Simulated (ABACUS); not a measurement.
CrN: equation of state with PBE

Crystal: CrN.

```
CELL_PARAMETERS angstrom
1.50458 0.86867 2.28013
-1.50458 0.86867 2.28013
0.00000 -1.73733 2.28013
ATOMIC_POSITIONS crystal
Cr 0.00000 0.00000 0.00000
N 0.50000 0.50000 0.50000
```

The cell is a database's computed one.

```
Program             : ABACUS 3.10.1
Task                : equation of state
Functional          : PBE
Potentials or basis : PseudoDojo NC SR 0.4.1 PBE standard
Cutoff              : 1293 eV
Density cutoff      : 5170 eV
Basis               : plane waves
k mesh              : 11 × 11 × 11
Occupations         : fermi-dirac, width 0.05 eV
Spin                : collinear spin, ferromagnetic start
Starting moments    : [3.0, 0.0] μB
```

```yaml
Equilibrium_volume: 9.00 Å³/atom
Bulk_modulus_at_fixed_shape_and_positions: 201 GPa
Pressure_derivative_of_the_bulk_modulus: "2.7 (rough: it moves with the points fitted)"
```

Energy against volume, from the lowest point:
| volume (Å³/atom) | energy (meV/atom) |
| --- | --- |
| 8.404 | 26.39 |
| 8.583 | 12.02 |
| 8.761 | 3.67 |
| 8.940 | 0.00 |
| 9.119 | 0.47 |
| 9.298 | 5.43 |
| 9.477 | 14.62 |

All runs of the series together: 4.2 min on 4 threads of Intel(R) Xeon(R) 6975P-C (Granite Rapids), on a shared host.

Caveat: the fit is doubtful: noisy points or a state that changes with volume; the cell was scaled at fixed shape and fractional positions, which overstates the stiffness of a crystal with free parameters, most of all of layers and chains.
